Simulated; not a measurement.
# ZrEt2Cl2 (C4H10Cl2Zr): structure and electronic state

Aim: characterise ZrEt2Cl2 (C4H10Cl2Zr) as a singlet: its structure, frontier levels and distribution of charge.

The runs use an electronic-structure code, Gaussian basis; RKS PBE0-D4/def2-TZVP.

Levels to be run: relaxation at PBE-D4/def2-SVP; a single point at PBE0-D4/def2-TZVP.

2 further runs of the same task are left out: 2 set aside as unsound or not needed. Runs told in other sessions of the task aren't counted.

**1. The system as given**

17 atoms, charge 0, spin multiplicity 1.

Atoms are counted from 1 here; the program's logs count them from 0.

Angles: C2–Zr1–C3 31.8°, C2–Zr1–C9 106.5°, C2–Zr1–C10 138.2°, C2–Zr1–Cl16 111.1°, C2–Zr1–Cl17 110.3°, C3–Zr1–C9 138.1°, C3–Zr1–C10 169.7°, C3–Zr1–Cl16 91.6°, C3–Zr1–Cl17 94.5°, C9–Zr1–C10 31.7°, C9–Zr1–Cl16 110.3°, C9–Zr1–Cl17 110.9°, C10–Zr1–Cl16 92.8°, C10–Zr1–Cl17 93.0°, Cl16–Zr1–Cl17 107.9°, Zr1–C2–C3 100.1°, Zr1–C2–H4 115.7°, Zr1–C2–H5 114.9° and more.

Formally the metal is d0. Zr takes a core potential in the def2 sets. No spin-orbit coupling is included.

The start is a GFN2-xTB geometry.

**2. Optimising with PBE-D4/def2-SVP**

in.yaml reads:

```yaml
crystal:
  periodic: [false, false, false]
  atoms:
    - {symbol: Zr, position_ang: [-0.392150, -0.012150, -0.276380]}
    - {symbol: C, position_ang: [-0.338100, -0.041770, 1.909740]}
    - {symbol: C, position_ang: [-1.845570, 0.098450, 2.219670]}
    - {symbol: H, position_ang: [0.205110, 0.794820, 2.388380]}
    - {symbol: H, position_ang: [0.031140, -0.985500, 2.353520]}
    - {symbol: H, position_ang: [-2.038050, 0.081540, 3.299420]}
    - {symbol: H, position_ang: [-2.232230, 1.054290, 1.833050]}
    - {symbol: H, position_ang: [-2.412760, -0.733920, 1.771730]}
    - {symbol: C, position_ang: [1.689430, -0.044050, -0.948390]}
    - {symbol: C, position_ang: [1.481880, -0.037330, -2.479760]}
    - {symbol: H, position_ang: [2.266220, -0.945900, -0.670460]}
    - {symbol: H, position_ang: [2.287590, 0.842940, -0.665410]}
    - {symbol: H, position_ang: [2.438800, -0.040300, -3.016170]}
    - {symbol: H, position_ang: [0.924250, -0.932500, -2.798350]}
    - {symbol: H, position_ang: [0.933650, 0.865820, -2.791980]}
    - {symbol: Cl, position_ang: [-1.456630, 1.884470, -1.055060]}
    - {symbol: Cl, position_ang: [-1.542600, -1.848910, -1.073520]}
basis:
  gaussian: {orbitals: def2-SVP}
hamiltonian: {xc: pbe, dispersion: d4}
scf: {lower_state_search: "off"}
output: {orbitals: {seedname: orbitals}}
relax: {f_tol: 0.02, max_steps: 100}
```

Command:

```console
$ dft run in.yaml --threads 4 --pin off --events-out ev --progress --plain --max-ram 4787MiB
```

Standard output:

```text
Functional definition: PBE
  name "PBE"
  cite "Perdew, Burke & Ernzerhof, Phys. Rev. Lett. 77, 3865 (1996) doi:10.1103/PhysRevLett.77.3865"
  parent pbe
  parameter kappa = 0.804
  parameter beta = 0.06672455060314922
  exchange = pbe_x(kappa = kappa, mu = beta*pi^2/3)
  correlation = pbe_c(beta = beta)
these checks for a lower state are left out or cut short: stability, starts, cluster_reference, orbital_swaps, neighbouring_geometries, increment
1880 factors; their error is unknown
mean field evaluation 1: about -30593.2191 eV, gradient 8.9e1 eV
mean field evaluation 2: about -30441.6710 eV, gradient 2.2e2 eV
mean field evaluation 4: about -30611.1026 eV, gradient 3.3e1 eV
mean field evaluation 8: about -30614.0249 eV, gradient 2.7e-1 eV
mean field evaluation 16: about -30613.9472 eV, gradient 5.3e-4 eV
mean field -30613.94715603 eV, -1125.0418071052 hartree, gradient 3.5e-6 eV, S^2 0.000000; 0 other end points of the search recorded, 0 dependent functions left out
the calculation of the forces begins
reference -30613.94725286 eV, -1125.0418106640 hartree; 40, 40 occupied and 133, 133 virtual orbitals, 1880 factors
relax step   1: F+E_penalty+E_count = -30614.42048305 eV  Δ(F+E_penalty+E_count) = +0.000e0 eV  max|allowed force component| = 9.130e-1 eV/Å  Δτ_max = 0.0000 Å  (21 SCF iters, accepted)
these checks for a lower state are left out or cut short: stability, starts, cluster_reference, orbital_swaps, neighbouring_geometries, increment
1880 factors; their error is unknown
mean field evaluation 32: about -30614.1649 eV, gradient 1.3e-6 eV
mean field -30614.16492082 eV, -1125.0498098137 hartree, gradient 1.4e-6 eV, S^2 0.000000; 0 other end points of the search recorded, 0 dependent functions left out
the calculation of the forces begins
reference -30614.16501861 eV, -1125.0498134076 hartree; 40, 40 occupied and 133, 133 virtual orbitals, 1880 factors
relax step   2: F+E_penalty+E_count = -30614.62046369 eV  Δ(F+E_penalty+E_count) = -2.000e-1 eV  max|allowed force component| = 3.524e-1 eV/Å  Δτ_max = 0.1936 Å  (27 SCF iters, accepted)
these checks for a lower state are left out or cut short: stability, starts, cluster_reference, orbital_swaps, neighbouring_geometries, increment
1880 factors; their error is unknown
mean field -30614.19807860 eV, -1125.0510283400 hartree, gradient 1.2e-6 eV, S^2 0.000000; 0 other end points of the search recorded, 0 dependent functions left out
the calculation of the forces begins
reference -30614.19817563 eV, -1125.0510319057 hartree; 40, 40 occupied and 133, 133 virtual orbitals, 1880 factors
relax step   3: F+E_penalty+E_count = -30614.65166570 eV  Δ(F+E_penalty+E_count) = -3.120e-2 eV  max|allowed force component| = 2.358e-1 eV/Å  Δτ_max = 0.0751 Å  (21 SCF iters, accepted)
these checks for a lower state are left out or cut short: stability, starts, cluster_reference, orbital_swaps, neighbouring_geometries, increment
1880 factors; their error is unknown
mean field -30614.22097754 eV, -1125.0518698604 hartree, gradient 1.2e-6 eV, S^2 0.000000; 0 other end points of the search recorded, 0 dependent functions left out
the calculation of the forces begins
reference -30614.22107404 eV, -1125.0518734067 hartree; 40, 40 occupied and 133, 133 virtual orbitals, 1880 factors
relax step   4: F+E_penalty+E_count = -30614.66942565 eV  Δ(F+E_penalty+E_count) = -1.776e-2 eV  max|allowed force component| = 2.291e-1 eV/Å  Δτ_max = 0.1316 Å  (20 SCF iters, accepted)
these checks for a lower state are left out or cut short: stability, starts, cluster_reference, orbital_swaps, neighbouring_geometries, increment
1880 factors; their error is unknown
mean field -30614.22967035 eV, -1125.0521893151 hartree, gradient 2.4e-6 eV, S^2 0.000000; 0 other end points of the search recorded, 0 dependent functions left out
the calculation of the forces begins
reference -30614.22976675 eV, -1125.0521928577 hartree; 40, 40 occupied and 133, 133 virtual orbitals, 1880 factors
relax step   5: F+E_penalty+E_count = -30614.67757668 eV  Δ(F+E_penalty+E_count) = -8.151e-3 eV  max|allowed force component| = 1.920e-1 eV/Å  Δτ_max = 0.0565 Å  (20 SCF iters, accepted)
these checks for a lower state are left out or cut short: stability, starts, cluster_reference, orbital_swaps, neighbouring_geometries, increment
1880 factors; their error is unknown
mean field -30614.23800065 eV, -1125.0524954481 hartree, gradient 1.2e-6 eV, S^2 0.000000; 0 other end points of the search recorded, 0 dependent functions left out
the calculation of the forces begins
reference -30614.23809671 eV, -1125.0524989783 hartree; 40, 40 occupied and 133, 133 virtual orbitals, 1880 factors
relax step   6: F+E_penalty+E_count = -30614.67839452 eV  Δ(F+E_penalty+E_count) = -8.178e-4 eV  max|allowed force component| = 1.053e-1 eV/Å  Δτ_max = 0.1548 Å  (20 SCF iters, accepted)
these checks for a lower state are left out or cut short: stability, starts, cluster_reference, orbital_swaps, neighbouring_geometries, increment
1880 factors; their error is unknown
mean field evaluation 64: about -30614.2447 eV, gradient 3.0e-1 eV
mean field -30614.24492455 eV, -1125.0527498968 hartree, gradient 1.2e-6 eV, S^2 0.000000; 0 other end points of the search recorded, 0 dependent functions left out
the calculation of the forces begins
reference -30614.24502059 eV, -1125.0527534263 hartree; 40, 40 occupied and 133, 133 virtual orbitals, 1880 factors
relax step   7: F+E_penalty+E_count = -30614.68756201 eV  Δ(F+E_penalty+E_count) = -9.167e-3 eV  max|allowed force component| = 6.834e-2 eV/Å  Δτ_max = 0.0873 Å  (21 SCF iters, accepted)
these checks for a lower state are left out or cut short: stability, starts, cluster_reference, orbital_swaps, neighbouring_geometries, increment
1880 factors; their error is unknown
mean field -30614.24717944 eV, -1125.0528327622 hartree, gradient 1.2e-6 eV, S^2 0.000000; 0 other end points of the search recorded, 0 dependent functions left out
the calculation of the forces begins
reference -30614.24727527 eV, -1125.0528362839 hartree; 40, 40 occupied and 133, 133 virtual orbitals, 1880 factors
relax step   8: F+E_penalty+E_count = -30614.68890144 eV  Δ(F+E_penalty+E_count) = -1.339e-3 eV  max|allowed force component| = 3.659e-2 eV/Å  Δτ_max = 0.0353 Å  (22 SCF iters, accepted)
these checks for a lower state are left out or cut short: stability, starts, cluster_reference, orbital_swaps, neighbouring_geometries, increment
1880 factors; their error is unknown
mean field -30614.24903936 eV, -1125.0529011130 hartree, gradient 1.2e-6 eV, S^2 0.000000; 0 other end points of the search recorded, 0 dependent functions left out
the calculation of the forces begins
reference -30614.24913497 eV, -1125.0529046269 hartree; 40, 40 occupied and 133, 133 virtual orbitals, 1880 factors
relax step   9: F+E_penalty+E_count = -30614.68950411 eV  Δ(F+E_penalty+E_count) = -6.027e-4 eV  max|allowed force component| = 3.219e-2 eV/Å  Δτ_max = 0.0419 Å  (21 SCF iters, accepted)
these checks for a lower state are left out or cut short: stability, starts, cluster_reference, orbital_swaps, neighbouring_geometries, increment
1880 factors; their error is unknown
mean field -30614.24916024 eV, -1125.0529055554 hartree, gradient 1.2e-6 eV, S^2 0.000000; 0 other end points of the search recorded, 0 dependent functions left out
the calculation of the forces begins
reference -30614.24925582 eV, -1125.0529090679 hartree; 40, 40 occupied and 133, 133 virtual orbitals, 1880 factors
relax step  10: F+E_penalty+E_count = -30614.68958434 eV  Δ(F+E_penalty+E_count) = -8.023e-5 eV  max|allowed force component| = 6.327e-3 eV/Å  Δτ_max = 0.0068 Å  (23 SCF iters, accepted)
Total energy: -30614.68967992 eV, -1125.0690943552 hartree
Atom 0 at    -0.627530     0.011983    -0.444632 Å, force     0.006327    -0.002558     0.004562 eV/Å
Atom 1 at    -0.530270    -0.006613     1.751594 Å, force     0.000605     0.001848     0.001089 eV/Å
Atom 2 at    -1.849730     0.079455     2.527572 Å, force    -0.002897    -0.000486     0.000544 eV/Å
Atom 3 at     0.150910     0.842251     2.009968 Å, force     0.000582    -0.000709    -0.001291 eV/Å
Atom 4 at     0.033490    -0.938215     2.006610 Å, force     0.000374    -0.000078    -0.003418 eV/Å
Atom 5 at    -1.697669     0.058376     3.629222 Å, force     0.000365     0.000745    -0.001477 eV/Å
Atom 6 at    -2.399444     1.015833     2.296963 Å, force    -0.001241    -0.000645     0.000468 eV/Å
Atom 7 at    -2.525780    -0.766078     2.281454 Å, force     0.000205    -0.000372     0.000568 eV/Å
Atom 8 at     1.476336    -0.043518    -1.079813 Å, force     0.002337    -0.000110     0.000397 eV/Å
Atom 9 at     1.771445    -0.056640    -2.584231 Å, force    -0.001371    -0.000538    -0.002105 eV/Å
Atom 10 at     1.900400    -0.945944    -0.572724 Å, force    -0.002866     0.000348     0.000580 eV/Å
Atom 11 at     1.949036     0.837645    -0.578818 Å, force    -0.001445    -0.000407     0.000659 eV/Å
Atom 12 at     2.861369    -0.088590    -2.803853 Å, force    -0.001254     0.000551     0.000933 eV/Å
Atom 13 at     1.317703    -0.938541    -3.082983 Å, force     0.000691     0.000489     0.000220 eV/Å
Atom 14 at     1.369153     0.847177    -3.087843 Å, force     0.000220    -0.000201    -0.001143 eV/Å
Atom 15 at    -1.541634     2.085432    -1.115845 Å, force    -0.000242     0.001335    -0.000865 eV/Å
Atom 16 at    -1.657803    -1.994015    -1.152610 Å, force    -0.000388     0.000787     0.000278 eV/Å
Dipole moment:     0.347706    -0.011158     0.246615 e Å
Checks for a lower state left out: stability, starts, cluster_reference, orbital_swaps, neighbouring_geometries, increment
```

Wall time 23 s (4 threads of Arm Neoverse V1, shared host).

The steps of the relaxation:

```csv
step,energy from step 1 (eV),largest force component (eV/Å)
1,0.0000,0.9130
2,-0.2000,0.3524
3,-0.2312,0.2358
4,-0.2489,0.2291
5,-0.2571,0.1920
6,-0.2579,0.1053
7,-0.2671,0.0683
8,-0.2684,0.0366
9,-0.2690,0.0322
10,-0.2691,0.0063
```

Distances of close pairs at the start and the end, largest changes first:

```csv
bond,before (Å),after (Å),change (Å)
Zr1–Cl17,2.309,2.364,+0.054
Zr1–Cl16,2.310,2.363,+0.053
C3–H6,1.097,1.112,+0.015
C10–H13,1.097,1.112,+0.015
C9–H11,1.106,1.119,+0.013
C2–H4,1.106,1.119,+0.012
C9–C10,1.545,1.533,-0.012
C2–C3,1.545,1.533,-0.012
```

Contacts that opened: Zr1–C3 2.89 to 3.21 Å, Zr1–C10 2.89 to 3.22 Å.

Bonds by kind at the end (by distance):

| bond | count | shortest (Å) | longest (Å) |
| --- | --- | --- | --- |
| C–Zr | 2 | 2.198 | 2.198 |
| C–C | 2 | 1.533 | 1.533 |
| Cl–Zr | 2 | 2.363 | 2.364 |
| C–H | 10 | 1.110 | 1.119 |

**3. Single point, PBE0-D4/def2-TZVP**

start.molden holds the orbitals of an earlier run on this state, given as this run's starting guess.

in.yaml reads:

```yaml
crystal:
  periodic: [false, false, false]
  atoms:
    - {symbol: Zr, position_ang: [-0.627530, 0.011983, -0.444632]}
    - {symbol: C, position_ang: [-0.530270, -0.006613, 1.751594]}
    - {symbol: C, position_ang: [-1.849730, 0.079455, 2.527572]}
    - {symbol: H, position_ang: [0.150910, 0.842251, 2.009968]}
    - {symbol: H, position_ang: [0.033490, -0.938215, 2.006610]}
    - {symbol: H, position_ang: [-1.697669, 0.058376, 3.629222]}
    - {symbol: H, position_ang: [-2.399444, 1.015833, 2.296963]}
    - {symbol: H, position_ang: [-2.525780, -0.766078, 2.281454]}
    - {symbol: C, position_ang: [1.476336, -0.043518, -1.079813]}
    - {symbol: C, position_ang: [1.771445, -0.056640, -2.584231]}
    - {symbol: H, position_ang: [1.900400, -0.945944, -0.572724]}
    - {symbol: H, position_ang: [1.949036, 0.837645, -0.578818]}
    - {symbol: H, position_ang: [2.861369, -0.088590, -2.803853]}
    - {symbol: H, position_ang: [1.317703, -0.938541, -3.082983]}
    - {symbol: H, position_ang: [1.369153, 0.847177, -3.087843]}
    - {symbol: Cl, position_ang: [-1.541634, 2.085432, -1.115845]}
    - {symbol: Cl, position_ang: [-1.657803, -1.994015, -1.152610]}
basis:
  gaussian: {orbitals: def2-TZVP, initial_orbitals: start.molden}
hamiltonian: {xc: pbe0, dispersion: d4}
scf: {omitted_lower_state_checks: [starts]}
output: {orbitals: {seedname: orbitals}}
```

Launched as before.

Standard output:

```text
Functional definition: PBE0
  name "PBE0"
  cite "Adamo & Barone, J. Chem. Phys. 110, 6158 (1999) doi:10.1063/1.478522"
  cite "Perdew, Burke & Ernzerhof, Phys. Rev. Lett. 77, 3865 (1996) doi:10.1103/PhysRevLett.77.3865"
  parent pbe
  parameter a = 0.25
  parameter kappa = 0.804
  parameter beta = 0.06672455060314922
  exchange = (1 - a)*pbe_x(kappa = kappa, mu = beta*pi^2/3) + a*exact_x
  correlation = pbe_c(beta = beta)
these checks for a lower state are left out or cut short: starts
2095 factors; their error is unknown
mean field evaluation 1: about -30626.3222 eV, gradient 1.6e2 eV
mean field evaluation 2: about -30629.7368 eV, gradient 4.2e0 eV
mean field evaluation 4: about -30629.8710 eV, gradient 5.1e-1 eV
mean field evaluation 8: about -30629.8714 eV, gradient 2.2e-5 eV
mean field -30629.87143779 eV, -1125.6270136662 hartree, gradient 2.2e-5 eV, S^2 0.000000; 0 other end points of the search recorded, 0 dependent functions left out
reference -30629.87149084 eV, -1125.6270156159 hartree; 40, 40 occupied and 258, 258 virtual orbitals, 2095 factors
Total energy: -30630.25700193 eV, -1125.6411828870 hartree
Checks for a lower state left out: starts
```

It took 8.5 s on 4 threads of Arm Neoverse V1, shared host; peak memory 1.2 GiB.

Report: HOMO -7.53 eV, LUMO -1.88 eV.

Mulliken charges, from this run's orbitals:

Zr1 1.19; C2 -0.53; C3 -0.37; H4 0.15; H5 0.15; H6 0.13; H7 0.14; H8 0.14; C9 -0.53; C10 -0.37; H11 0.15; H12 0.15; H13 0.13; H14 0.14; H15 0.14; Cl16 -0.40; Cl17 -0.40

Largest Mayer bond orders: Zr1–Cl16 1.06; Zr1–Cl17 1.06; Zr1–C2 0.98; Zr1–C9 0.98; C3–H8 0.97; C10–H14 0.97; C10–H15 0.97; C2–C3 0.97; C3–H7 0.97; C9–C10 0.97.

**4. Results**

| quantity | value |
| --- | --- |
| point group | C2v |
| near neighbours of the metal | C 2.20, C 2.20, Cl 2.36, Cl 2.36 Å |
| HOMO, LUMO at PBE0-D4/def2-TZVP | -7.53, -1.88 eV |
| charge on the metal (Mulliken, PBE0-D4/def2-TZVP) | +1.19 e |
| dipole at PBE-D4/def2-SVP | 2.05 D |

In words: The molecule keeps its bonding pattern by the stored test; the atoms moved 0.38 Å (rms), and the angle Zr1–C2–C3 went from 100° to 118°. The metal has 4 near neighbours by the distance rule, from 2.20 to 2.36 Å. The Mulliken charge of the metal, +1.19 e, depends on the basis and isn't its oxidation state. No usable vibrations, so a minimum isn't proven. Whether this spin is the lowest isn't tested here.
